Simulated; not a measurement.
# TaW4: further runs on a relaxed guess, part 2 of 3

The task, for TaW4: see whether it has a gap, which orbitals make up the states near it and how charge is shared, tighten the relaxation, test it by its phonons and get its elastic tensor.

DFT PBE, scalar-relativistic, plane waves, PAW. The steps go on from the part before.

## 5. Relaxing to 0.001 eV/Å, on the response runs' mesh and smearing

The input, input.yaml:

```yaml
crystal:
  lattice:
    - [2.2664609338, 1.3085418302, 4.6267435728]
    - [-2.2664609338, 1.3085418302, 4.6267435728]
    - [0.0, -2.6170836604, 4.6267435728]
  atoms:
    - { symbol: Ta, position: [0.5, 0.5, 0.5] }
    - { symbol: W, position: [0.9011205577, 0.9011205577, 0.9011205577] }
    - { symbol: W, position: [0.0988794423, 0.0988794423, 0.0988794423] }
    - { symbol: W, position: [0.2982769969, 0.2982769969, 0.2982769969] }
    - { symbol: W, position: [0.7017230031, 0.7017230031, 0.7017230031] }
basis:
  ecutwfc: 420
kpoints:
  mp_grid: { grid: [12, 12, 12] }
hamiltonian:
  xc: pbe
scf:
  occupations: { method: fermi_dirac, width: 0.15 }
output:
  forces: true
  stress: true
  eigenvalues: true
relax:
  adjacent_minimum: "off"
  f_tol: 0.001
  max_steps: 60
  cell: { stress_tol: 0.01 }
```

Launch:

```bash
> dft run input.yaml --threads 1 --pin off --max-ram 2560MiB --backend cpu --events-out ev --progress --plain --runs-dir out
```

The program printed:

```text
Warning: RAYON_NUM_THREADS=1 ignored (pool sized by the plan → 1); use --threads N
band count auto-derived: 43 (N_el = 69.0; filled up to band 35; 42 by the electrons, moments and atoms)
Engine: dft, x86_64-unknown-linux-gnu
Pseudopotentials: kind: paw
Pseudopotential: Ta, paw, valence charge 13, recommended cutoff 420 eV (normal), Ta.paw
Pseudopotential: W, paw, valence charge 14, recommended cutoff 420 eV (normal), W.paw
Functional definition: PBE
  parameter kappa = 0.804
  parameter beta = 0.06672455060314922
  exchange = pbe_x(kappa = kappa, mu = beta*pi^2/3)
  correlation = pbe_c(beta = beta)
Crystal: 5 atoms, lattice volume = 82.331 Å³
Basis set: ecut = 420 eV, 1605 PW (Γ), exchange–correlation on 72×72×72 points (8 copies of the dense FFT grid, shifted against one another)
Bands: 43, of which v1, the nominal top of the filled ones, is band 35 counted from 1 (34 counted from 0)
Symmetry: 12 space group operations
Space group: R-3m (ITA 166), of the structure as read, at distance tolerance 4.4e-5 Å
k-points: 189 of 1728
Non-local potential: Ta, projectors of the file, l = 0: 3, l = 1: 2, l = 2: 2, l = 3: 1
Non-local potential: W, projectors of the file, l = 0: 3, l = 1: 2, l = 2: 2, l = 3: 1
PAW form: soft (Blöchl's): semilocal exchange-correlation on the pseudo side does not see the compensation charge
PAW one-centre angular grid: Ta, 590 points (default); XC on 64 Gauss nodes
PAW one-centre angular grid: W, 590 points (default); XC on 64 Gauss nodes
Initial density: superposition of atomic densities (neutral atoms: chi_scale 0, normalization atom), corrected by the library's trained network
Initial wavefunctions: pseudopotential atomic-orbital guess
Functional: x = pbe(κ = 0.804, μ = 0.2195149727645171), c = pbe(β = 0.06672455060314922)
SCF iter   1: F=—  HF=-51472.005080 eV  |F-HF|=—  |Δ(HF+E_count)|=         —  Δρ=2.57e-3  dr2=7.13e-3  ethr=1.77e-3  ⟨swp⟩=4.7  Hψ=30111  notcnv=0
preconditioner: auto → Kerker (q_TF=auto, 2.649 Å⁻¹)  [metal: Δε(μ)=0.014 eV  Ē_g=5.189 eV  σ=0.150 eV  W_gap=0.02  n_scr=20 (ndim 8)  ℏωp=22.0 eV  f_vac=0.000  D(μ)=1.98/eV (n_scr^D=14)]
SCF iter   2: F=—  HF=-51472.004073 eV  |F-HF|=—  |Δ(HF+E_count)|=   1.01e-3  Δρ=1.47e-3  dr2=2.22e-3  ethr=1.03e-5  ⟨swp⟩=1.3  Hψ=9785  notcnv=0
SCF iter   3: F=—  HF=-51472.003783 eV  |F-HF|=—  |Δ(HF+E_count)|=   2.91e-4  Δρ=1.58e-4  dr2=1.66e-5  ethr=3.22e-6  ⟨swp⟩=2.0  Hψ=10730  notcnv=0
SCF iter   4: F=—  HF=-51472.003783 eV  |F-HF|=—  |Δ(HF+E_count)|=   7.22e-7  Δρ=2.82e-5  dr2=1.07e-6  ethr=2.41e-8  ⟨swp⟩=2.4  Hψ=14256  notcnv=0
iter 5 did not close the SCF: its close was put off for the readings that it lacked (scf_convergence_deferred on its scf_iter line)
SCF iter   5: F=-51472.003783 eV  HF=-51472.003783 eV  |F-HF|=2.91e-8  |Δ(HF+E_count)|=   2.01e-7  Δρ=7.39e-6  dr2=5.38e-8  ethr=1.55e-9  ⟨swp⟩=2.0  Hψ=10877  notcnv=0
SCF iter   6: F=-51472.003783 eV  HF=-51472.003783 eV  |F-HF|=3.64e-10  |Δ(HF+E_count)|=   9.14e-9  Δρ=1.31e-6  dr2=1.17e-9  ethr=7.80e-11  ⟨swp⟩=2.4  Hψ=26619  notcnv=0
SCF 1 converged in 6 iterations: F = -51472.003783 eV  dr2 = 1.17e-9
relax step   1: F+E_penalty+E_count = -51472.00378313 eV  Δ(F+E_penalty+E_count) = +0.000e0 eV  max|allowed force component| = 9.274e-3 eV/Å  Δτ_max = 0.0000 Å  P = +0.122 GPa  Ω = 82.331 Å³  (6 SCF iters, dr2 threshold 1.00e-7 eV, accepted)
Crystal: 5 atoms, lattice volume = 82.492 Å³
Initial density: handed on by an earlier stage of this run
Initial wavefunctions: those handed on with the density
iter 1 solved again at ethr=2.42e-7 eV; its pass at ethr=3.10e-3 eV (dr2=1.67e-4 eV) is discarded
SCF iter   1: F=—  HF=-51472.003558 eV  |F-HF|=—  |Δ(HF+E_count)|=         —  Δρ=3.41e-4  dr2=1.72e-4  ethr=2.42e-7  ⟨swp⟩=2.0  Hψ=34931  notcnv=0
preconditioner: auto → Kerker (q_TF=auto, 2.648 Å⁻¹)  [metal: Δε(μ)=0.017 eV  Ē_g=5.185 eV  σ=0.150 eV  W_gap=0.03  n_scr=20 (ndim 8)  ℏωp=22.0 eV  f_vac=0.000  D(μ)=1.98/eV (n_scr^D=14)]
SCF iter   2: F=—  HF=-51472.003537 eV  |F-HF|=—  |Δ(HF+E_count)|=   2.09e-5  Δρ=1.78e-4  dr2=4.26e-5  ethr=2.42e-7  ⟨swp⟩=1.5  Hψ=8252  notcnv=0
SCF iter   3: F=—  HF=-51472.003533 eV  |F-HF|=—  |Δ(HF+E_count)|=   3.60e-6  Δρ=2.49e-5  dr2=8.58e-7  ethr=6.17e-8  ⟨swp⟩=2.0  Hψ=9855  notcnv=0
iter 4 did not close the SCF: its close was put off for the readings that it lacked (scf_convergence_deferred on its scf_iter line)
SCF iter   4: F=-51472.003533 eV  HF=-51472.003533 eV  |F-HF|=1.33e-8  |Δ(HF+E_count)|=   1.79e-7  Δρ=4.74e-6  dr2=2.07e-8  ethr=1.24e-9  ⟨swp⟩=2.0  Hψ=10714  notcnv=0
iter 5 did not close the SCF: its close was put off for the readings that it lacked (scf_convergence_deferred on its scf_iter line)
SCF iter   5: F=-51472.003533 eV  HF=-51472.003533 eV  |F-HF|=4.44e-10  |Δ(HF+E_count)|=   2.34e-9  Δρ=7.06e-7  dr2=6.29e-10  ethr=3.01e-11  ⟨swp⟩=2.0  Hψ=11026  notcnv=0
SCF iter   6: F=-51472.003533 eV  HF=-51472.003533 eV  |F-HF|=2.18e-11  |Δ(HF+E_count)|=  1.31e-10  Δρ=1.35e-7  dr2=1.63e-11  ethr=1.00e-12  ⟨swp⟩=1.5  Hψ=20005  notcnv=0
SCF 2 converged in 6 iterations: F = -51472.003533 eV  dr2 = 1.63e-11
relax step   2: F+E_penalty+E_count = -51472.00353312 eV  Δ(F+E_penalty+E_count) = +2.500e-4 eV  max|allowed force component| = 2.600e-2 eV/Å  Δτ_max = 0.0018 Å  P = -0.414 GPa  Ω = 82.492 Å³  energy of the carried Pulay correction = -7.057e-5 eV  (6 SCF iters, dr2 threshold 8.45e-8 eV, rejected (line search))
Crystal: 5 atoms, lattice volume = 82.369 Å³
iter 1 solved again at ethr=1.31e-7 eV; its pass at ethr=3.10e-3 eV (dr2=9.04e-5 eV) is discarded
SCF iter   1: F=—  HF=-51472.003802 eV  |F-HF|=—  |Δ(HF+E_count)|=         —  Δρ=2.47e-4  dr2=9.25e-5  ethr=1.31e-7  ⟨swp⟩=2.0  Hψ=34939  notcnv=0
preconditioner: auto → Kerker (q_TF=auto, 2.649 Å⁻¹)  [metal: Δε(μ)=0.017 eV  Ē_g=5.193 eV  σ=0.150 eV  W_gap=0.03  n_scr=20 (ndim 8)  ℏωp=22.0 eV  f_vac=0.000  D(μ)=1.97/eV (n_scr^D=14)]
SCF iter   2: F=—  HF=-51472.003796 eV  |F-HF|=—  |Δ(HF+E_count)|=   6.42e-6  Δρ=1.29e-4  dr2=2.27e-5  ethr=1.31e-7  ⟨swp⟩=1.5  Hψ=8266  notcnv=0
SCF iter   3: F=—  HF=-51472.003791 eV  |F-HF|=—  |Δ(HF+E_count)|=   4.97e-6  Δρ=1.80e-5  dr2=4.53e-7  ethr=3.29e-8  ⟨swp⟩=2.0  Hψ=9858  notcnv=0
SCF iter   4: F=—  HF=-51472.003790 eV  |F-HF|=—  |Δ(HF+E_count)|=   3.49e-7  Δρ=3.36e-6  dr2=1.02e-8  ethr=6.57e-10  ⟨swp⟩=2.0  Hψ=10721  notcnv=0
SCF iter   5: F=—  HF=-51472.003790 eV  |F-HF|=—  |Δ(HF+E_count)|=   1.18e-9  Δρ=4.94e-7  dr2=3.03e-10  ethr=1.48e-11  ⟨swp⟩=2.0  Hψ=11046  notcnv=0
SCF iter   6: F=—  HF=-51472.003790 eV  |F-HF|=—  |Δ(HF+E_count)|=  5.82e-11  Δρ=9.30e-8  dr2=7.43e-12  ethr=1.00e-12  ⟨swp⟩=2.4  Hψ=10408  notcnv=0
SCF iter   7: F=-51472.003790 eV  HF=-51472.003790 eV  |F-HF|=2.91e-11  |Δ(HF+E_count)|=  1.46e-11  Δρ=2.12e-8  dr2=5.16e-13  ethr=1.00e-12  ⟨swp⟩=5.4  Hψ=31849  notcnv=0
SCF 3 converged in 7 iterations: F = -51472.003790 eV  dr2 = 5.16e-13
relax step   3: F+E_penalty+E_count = -51472.00379023 eV  Δ(F+E_penalty+E_count) = -7.107e-6 eV  max|allowed force component| = 5.191e-4 eV/Å  Δτ_max = 0.0005 Å  P = -0.004 GPa  Ω = 82.369 Å³  energy of the carried Pulay correction = -1.657e-5 eV  (7 SCF iters, accepted)
Crystal: 5 atoms, lattice volume = 82.368 Å³
iter 1 solved again at ethr=3.95e-11 eV; its pass at ethr=3.10e-3 eV (dr2=2.72e-8 eV) is discarded
SCF iter   1: F=—  HF=-51472.003788 eV  |F-HF|=—  |Δ(HF+E_count)|=         —  Δρ=8.03e-6  dr2=4.41e-8  ethr=3.95e-11  ⟨swp⟩=3.0  Hψ=38740  notcnv=0
SCF iter   2: F=—  HF=-51472.003791 eV  |F-HF|=—  |Δ(HF+E_count)|=   2.95e-6  Δρ=4.66e-6  dr2=1.50e-8  ethr=3.95e-11  ⟨swp⟩=1.2  Hψ=8167  notcnv=0
iter 3 did not close the SCF: its close was put off for the readings that it lacked (scf_convergence_deferred on its scf_iter line)
SCF iter   3: F=-51472.003791 eV  HF=-51472.003791 eV  |F-HF|=2.18e-11  |Δ(HF+E_count)|=   4.45e-9  Δρ=4.06e-7  dr2=8.89e-11  ethr=2.18e-11  ⟨swp⟩=2.1  Hψ=10422  notcnv=0
iter 4 did not close the SCF: its close was put off for the readings that it lacked (scf_convergence_deferred on its scf_iter line)
SCF iter   4: F=-51472.003791 eV  HF=-51472.003791 eV  |F-HF|=2.91e-11  |Δ(HF+E_count)|=  5.09e-11  Δρ=9.96e-8  dr2=4.12e-12  ethr=1.00e-12  ⟨swp⟩=1.3  Hψ=8210  notcnv=0
iter 5 did not close the SCF: its close was put off for the readings that it lacked (scf_convergence_deferred on its scf_iter line)
SCF iter   5: F=-51472.003791 eV  HF=-51472.003791 eV  |F-HF|=7.28e-12  |Δ(HF+E_count)|=  5.09e-11  Δρ=1.44e-8  dr2=9.47e-14  ethr=1.00e-12  ⟨swp⟩=1.0  Hψ=8127  notcnv=0
iter 6 did not close the SCF: its close was put off for the readings that it lacked (scf_convergence_deferred on its scf_iter line)
SCF iter   6: F=-51472.003791 eV  HF=-51472.003791 eV  |F-HF|=7.28e-12  |Δ(HF+E_count)|=  2.91e-11  Δρ=3.40e-9  dr2=1.46e-14  ethr=1.00e-12  ⟨swp⟩=1.0  Hψ=8127  notcnv=0
SCF iter   7: F=-51472.003791 eV  HF=-51472.003791 eV  |F-HF|=1.46e-11  |Δ(HF+E_count)|=  1.46e-11  Δρ=6.50e-10  dr2=5.22e-16  ethr=1.00e-12  ⟨swp⟩=1.7  Hψ=17535  notcnv=0
SCF 4 converged in 7 iterations: F = -51472.003791 eV  dr2 = 5.22e-16
relax step   4: F+E_penalty+E_count = -51472.00379075 eV  Δ(F+E_penalty+E_count) = -5.134e-7 eV  max|allowed force component| = 4.045e-4 eV/Å  Δτ_max = 0.0000 Å  P = -0.003 GPa  Ω = 82.368 Å³  energy of the carried Pulay correction = -1.638e-5 eV  (7 SCF iters, dr2 threshold 3.67e-10 eV, accepted)
Initial wavefunctions: pseudopotential atomic-orbital guess (no wavefunctions were taken with the density)
iter 1 solved again at ethr=2.47e-9 eV; its pass at ethr=3.10e-3 eV (dr2=1.71e-6 eV) is discarded
SCF iter   1: F=—  HF=-51472.003803 eV  |F-HF|=—  |Δ(HF+E_count)|=         —  Δρ=1.23e-6  dr2=1.74e-10  ethr=2.47e-9  ⟨swp⟩=4.2  Hψ=57683  notcnv=0
SCF iter   2: F=—  HF=-51472.003806 eV  |F-HF|=—  |Δ(HF+E_count)|=   2.91e-6  Δρ=6.60e-7  dr2=4.76e-11  ethr=1.00e-12  ⟨swp⟩=2.7  Hψ=15909  notcnv=0
iter 3 did not close the SCF: its close was put off for the readings that it lacked (scf_convergence_deferred on its scf_iter line)
SCF iter   3: F=-51472.003806 eV  HF=-51472.003806 eV  |F-HF|=7.28e-12  |Δ(HF+E_count)|=  2.18e-11  Δρ=6.63e-8  dr2=9.09e-13  ethr=1.00e-12  ⟨swp⟩=1.0  Hψ=8127  notcnv=0
iter 4 did not close the SCF: its close was put off for the readings that it lacked (scf_convergence_deferred on its scf_iter line)
SCF iter   4: F=-51472.003806 eV  HF=-51472.003806 eV  |F-HF|=1.46e-11  |Δ(HF+E_count)|=  1.46e-11  Δρ=1.92e-8  dr2=1.69e-13  ethr=1.00e-12  ⟨swp⟩=1.0  Hψ=8127  notcnv=0
iter 5 did not close the SCF: its close was put off for the readings that it lacked (scf_convergence_deferred on its scf_iter line)
SCF iter   5: F=-51472.003806 eV  HF=-51472.003806 eV  |F-HF|=1.46e-11  |Δ(HF+E_count)|=  1.46e-11  Δρ=2.99e-9  dr2=6.94e-15  ethr=1.00e-12  ⟨swp⟩=1.0  Hψ=8127  notcnv=0
iter 6 did not close the SCF: its close was put off for the readings that it lacked (scf_convergence_deferred on its scf_iter line)
SCF iter   6: F=-51472.003806 eV  HF=-51472.003806 eV  |F-HF|=1.46e-11  |Δ(HF+E_count)|=  2.18e-11  Δρ=9.77e-10  dr2=8.01e-16  ethr=1.00e-12  ⟨swp⟩=1.0  Hψ=8127  notcnv=0
SCF iter   7: F=-51472.003806 eV  HF=-51472.003806 eV  |F-HF|=0.00e0  |Δ(HF+E_count)|=  2.18e-11  Δρ=3.16e-10  dr2=6.87e-17  ethr=1.00e-12  ⟨swp⟩=2.5  Hψ=20048  notcnv=0
SCF 5 converged in 7 iterations: F = -51472.003806 eV  dr2 = 6.87e-17
relax step   5: F+E_penalty+E_count = -51472.00380558 eV  Δ(F+E_penalty+E_count) = -1.484e-5 eV  max|allowed force component| = 4.037e-4 eV/Å  Δτ_max = 0.0000 Å  P = -0.003 GPa  Ω = 82.368 Å³  stress off target by 6.76e-3 GPa  SCF on the basis re-selected at this cell (its energy is not comparable with the rows above)  (7 SCF iters)
basis re-selected at this cell: Δ(F+E_penalty+E_count) = -1.484e-5 eV, ΔP = +0.000 GPa vs the last step (what re-selecting the basis moved, of the pressure what is left beyond the Pulay correction that the steps carried, after the strain that the cell walked since its last selection, with what the two solves' SCF thresholds leave and, on support functions, any second-order correction that the steps lacked; it is no measure of the basis error at this ecutwfc). This SCF's stress stands 6.76e-3 GPa from its target on what of the cell is left free (relax.cell.stress_tol is 1.00e-2 GPa) and its largest allowed force component is 4.04e-4 eV/Å (relax.f_tol is 1.00e-3 eV/Å): within both
SCF converged after 7 iterations
Free energy (F): -51472.003806 eV
Harris-Foulkes:  -51472.003806 eV  (|F-HF|=0.00e0)
Internal energy: -51471.853212 eV  (E = F + TS)
E sigma→0 (E₀):  -51471.928509 eV
Entropy (-TS):   -0.150593 eV (-30.119 meV/atom)
Fermi energy:    21.308815 eV
--- Per-component energies (eV) ---
  E_band       = -455.487186
  E_kinetic    = 2163.690175
  E_local      = -3005.704581  (includes V_loc(G=0)·N_el)
  E_nonlocal   = 16.762988
  E_hartree    = 1070.629518
  E_xc         = -1285.745452
  E_vxc        = -1158.603325  (∫ρ·V_xc dr)
  E_paw        = -42646.526549  (= ΣΔE_a)
  E_vpaw       = -612.891388  (= ΣTr[D̂ρ^β])
  E_aug_tail   = -0.000092  (compensation charges beyond the density's cutoff)
  E_ewald      = -7784.959220
  E_smearing   = -0.150593  (= −TS)
  E_closure    = 0.000000  (closes the sum)
  Σ components = -51472.003806   (vs F -51472.003806, Δ=0.00e0)
--- Forces (eV/Å), atoms counted from 1 ---
  atom   1  Ta     0.00000000    -0.00000000     0.00000000
  atom   2  W     -0.00000000    -0.00000000    -0.00002591
  atom   3  W      0.00000000     0.00000000     0.00002591
  atom   4  W     -0.00000000     0.00000000     0.00040370
  atom   5  W      0.00000000    -0.00000000    -0.00040370
  max |Σ_I F_I| component: 4.63e-18 eV/Å
--- Stress (GPa, compression-positive) ---
       -0.006759       0.000000      -0.000000
        0.000000      -0.006759       0.000000
       -0.000000       0.000000       0.005071
  P = ⅓ Tr σ = -0.0028 GPa (-0.028 kbar)
--- Band table (eV; the first three rows and the last of 189) ---
  k-point 0: bands = ["-52.5110", "-52.4240", "-52.3336", "-52.3116", "-46.0347", "-17.0443", "-17.0305", "-17.0305", "-16.8418", "-16.8180", "-16.8180", "-16.5498", "-16.5094", "-16.5094", "-16.3056", "-16.3056", "-16.2435", "-12.5920", "-12.5920", "-12.5867", "12.2612", "17.6532", "17.6532", "17.8397", "17.8397", "18.4915", "18.4915", "18.5149", "18.5149", "18.6379", "18.8325", "19.6425", "19.8194", "20.6506", "20.6506", "20.8046", "23.8893", "23.8893", "24.4779", "24.4779", "24.6914", "24.6914", "25.0836"]
  k-point 1: bands = ["-52.5090", "-52.4247", "-52.3342", "-52.3121", "-46.0347", "-17.0598", "-17.0409", "-17.0289", "-16.8517", "-16.8120", "-16.7893", "-16.5511", "-16.5106", "-16.4996", "-16.3163", "-16.3002", "-16.2457", "-12.5935", "-12.5910", "-12.5862", "12.3791", "17.4087", "17.7052", "17.8915", "17.9277", "17.9454", "18.0650", "18.3962", "18.6579", "19.1785", "19.2994", "19.5777", "20.1240", "20.6301", "20.7369", "20.8163", "23.7408", "23.8785", "23.9675", "24.0359", "24.4897", "24.5109", "25.1544"]
  k-point 2: bands = ["-52.5035", "-52.4271", "-52.3359", "-52.3136", "-46.0349", "-17.0984", "-17.0644", "-17.0120", "-16.8724", "-16.8043", "-16.7289", "-16.5533", "-16.5069", "-16.4790", "-16.3456", "-16.2888", "-16.2517", "-12.5981", "-12.5883", "-12.5839", "12.7244", "17.1359", "17.2510", "17.6948", "17.8147", "17.8589", "18.0421", "18.3407", "18.8423", "19.4871", "19.7781", "19.9991", "20.4103", "20.5686", "20.9659", "21.0325", "22.7934", "23.3177", "23.3802", "24.0095", "24.3982", "24.4451", "24.9348"]
  k-point 188: bands = ["-52.4961", "-52.4395", "-52.3377", "-52.3068", "-46.0349", "-16.9842", "-16.9842", "-16.9230", "-16.8957", "-16.8957", "-16.7754", "-16.6043", "-16.5079", "-16.5079", "-16.3703", "-16.2758", "-16.2758", "-12.6129", "-12.5880", "-12.5880", "14.6027", "14.7623", "16.1338", "16.1338", "17.6692", "17.7979", "19.1388", "19.1388", "19.1951", "19.1951", "19.2958", "19.2958", "19.6595", "19.6595", "23.5550", "23.5666", "23.5666", "24.0343", "24.0343", "24.0705", "24.4863", "24.4863", "25.3706"]
--- Relaxed structure (4 steps of the walk, 3 accepted, 1 SCFs on fresh bases) ---
  F+E_penalty+E_count = -51472.00380558 eV   max|allowed force component| = 4.037e-4 eV/Å   (the final SCF, on the basis selected at the relaxed cell)
  cell:  # Å, volume = 82.3681 Å³
    - [2.266560243383217, 1.3085991666518035, 4.628434198853495]
    - [-2.266560243383217, 1.3085991666518035, 4.628434198853495]
    - [1.001642910862476e-33, -2.6171983333036075, 4.628434198853495]
  atoms:
    - { symbol: Ta, position: [0.49999999999999983, 0.49999999999999983, 0.49999999999999994] }
    - { symbol: W, position: [0.9011277793024967, 0.9011277793024967, 0.9011277793024969] }
    - { symbol: W, position: [0.09887222069750269, 0.09887222069750269, 0.09887222069750272] }
    - { symbol: W, position: [0.29824200305511583, 0.29824200305511583, 0.29824200305511595] }
    - { symbol: W, position: [0.7017579969448838, 0.7017579969448838, 0.701757996944884] }
```

Wall time 2.9 min (1 thread of Intel Xeon Platinum 8259CL at 2.50GHz (Skylake/Cascade Lake), shared host); peak memory 0.78 GiB.

The steps of the relaxation:

```
step  E - E(step 1) (eV/cell)  largest force component (eV/Å)  pressure (GPa)  volume (Å³)
   1                   0.0000                          0.0093            0.12        82.33
   2                   0.0002                          0.0260           -0.41        82.49
   3                   0.0000                          0.0005            0.00        82.37
   4                   0.0000                          0.0004            0.00        82.37
   5                   0.0000                          0.0004            0.00        82.37
```

Step 1 is the start. Step 5 repeats the geometry before it on a plane-wave basis chosen anew for that cell, so its energy need not be comparable with the rows above. Step 2 was tried and not accepted.

Lengths and angles in the start's conventional setting:

|  | before | after | change |
| --- | --- | --- | --- |
| a (Å) | 4.533 | 4.533 | 0.0 % |
| b (Å) | 4.533 | 4.533 | 0.0 % |
| c (Å) | 13.880 | 13.885 | 0.0 % |
| volume (Å³/atom) | 16.47 | 16.47 | 0.0 % |
| shortest distance (Å) | 2.745 | 2.746 | 0.0 % |
| space group (0.01 Å) | R-3m | R-3m | same |

Forces and stress were held to the start's 12 operations: a distortion of lower symmetry was not tested.

## 6. A further run, with the input changed

The input, input.yaml:

```yaml
crystal:
  lattice:
    - [2.2665602434, 1.3085991667, 4.6284341989]
    - [-2.2665602434, 1.3085991667, 4.6284341989]
    - [0.0, -2.6171983333, 4.6284341989]
  atoms:
    - { symbol: Ta, position: [0.5, 0.5, 0.5] }
    - { symbol: W, position: [0.9011277793, 0.9011277793, 0.9011277793] }
    - { symbol: W, position: [0.0988722207, 0.0988722207, 0.0988722207] }
    - { symbol: W, position: [0.2982420031, 0.2982420031, 0.2982420031] }
    - { symbol: W, position: [0.7017579969, 0.7017579969, 0.7017579969] }
basis:
  ecutwfc: 420
kpoints:
  mp_grid: { grid: [12, 12, 12] }
hamiltonian:
  xc: pbe
scf:
  occupations: { method: fermi_dirac, width: 0.15 }
  max_iter: 80
output:
  forces: true
  eigenvalues: true
  stress: true
magnetization:
  spin_polarized: true
  initial_magnetization: 7
```

Launch:

```bash
> dft run input.yaml --threads 1 --pin off --max-ram 2560MiB --backend cpu --events-out ev --progress --plain --runs-dir out
```

The program printed, shortened:

```text
Warning: RAYON_NUM_THREADS=1 ignored (pool sized by the plan → 1); use --threads N
band count auto-derived: 47 (N_el = 69.0; filled up to band 35; 46 by the electrons, moments and atoms)
[...]
[... 4 set-up lines as earlier in the session ...]
[...]
Crystal: 5 atoms, lattice volume = 82.368 Å³
[...]
WARN: the starting moments were not kept: the SCF closed with an absolute magnetisation of 8.4e-7 μB, where they sum to 7 μB in size (5 sites). That is at most 0.1 of that sum. Measured as dr2_m measures the in/out step, that magnetisation stands 3.8e-14 eV from none, at or under the [...]
Entropy (-TS):   -0.150593 eV (-30.119 meV/atom)
Fermi energy:    21.308814 eV
[...]
--- Forces (eV/Å), atoms counted from 1 ---
  atom   1  Ta     0.00000000     0.00000000     0.00000000
  atom   2  W      0.00000000    -0.00000000    -0.00002968
  atom   3  W      0.00000000     0.00000000     0.00002968
  atom   4  W      0.00000000     0.00000000     0.00039837
  atom   5  W      0.00000000    -0.00000000    -0.00039837
[...]
--- Stress (GPa, compression-positive) ---
       -0.006770       0.000000       0.000000
        0.000000      -0.006770       0.000000
        0.000000       0.000000       0.005073
  P = ⅓ Tr σ = -0.0028 GPa (-0.028 kbar)
--- Band table (eV; the first three rows and the last of 378) ---
[...]
```

Run time: 2.6 min. Hardware: 1 thread of Intel Xeon Platinum 8259CL at 2.50GHz (Skylake/Cascade Lake), shared host; peak memory 1.1 GiB.

## 7. Can this result be trusted?

This run ends as converged, with warnings (seeded moment not kept). Its log warns: «the starting moments were not kept: the SCF closed with an absolute magnetisation of 8.4e-7 μB, where they sum to 7 μB in size (5 sites) ...»

In the input, magnetization.spin_polarized is true; magnetization.initial_magnetization is 7. The risk: unrealistic starting moment. The run ends with a total moment of 0.00 μB. No harm here: the energy lies within 1 meV an atom of the sound run's.

To undo it: delete magnetization.spin_polarized and magnetization.initial_magnetization (the default then holds).

| run | ending | energy change | pressure (GPa) | gap (eV) | force (eV/Å) | cycles | time |
| --- | --- | --- | --- | --- | --- | --- | --- |
| step 5 | converged | 0 | 0.0 | 0.00 | 0.00 | 33 | 2.9 min |
| altered | converged | 0.0 meV/atom | 0.0 | 0.00 | 0.00 | 12 | 2.6 min |

With the changed spin polarisation the energy stays within 0.5 meV/atom: no moment survives, so both runs end on the same non-magnetic state.

(Continued in part 3 of 3.)
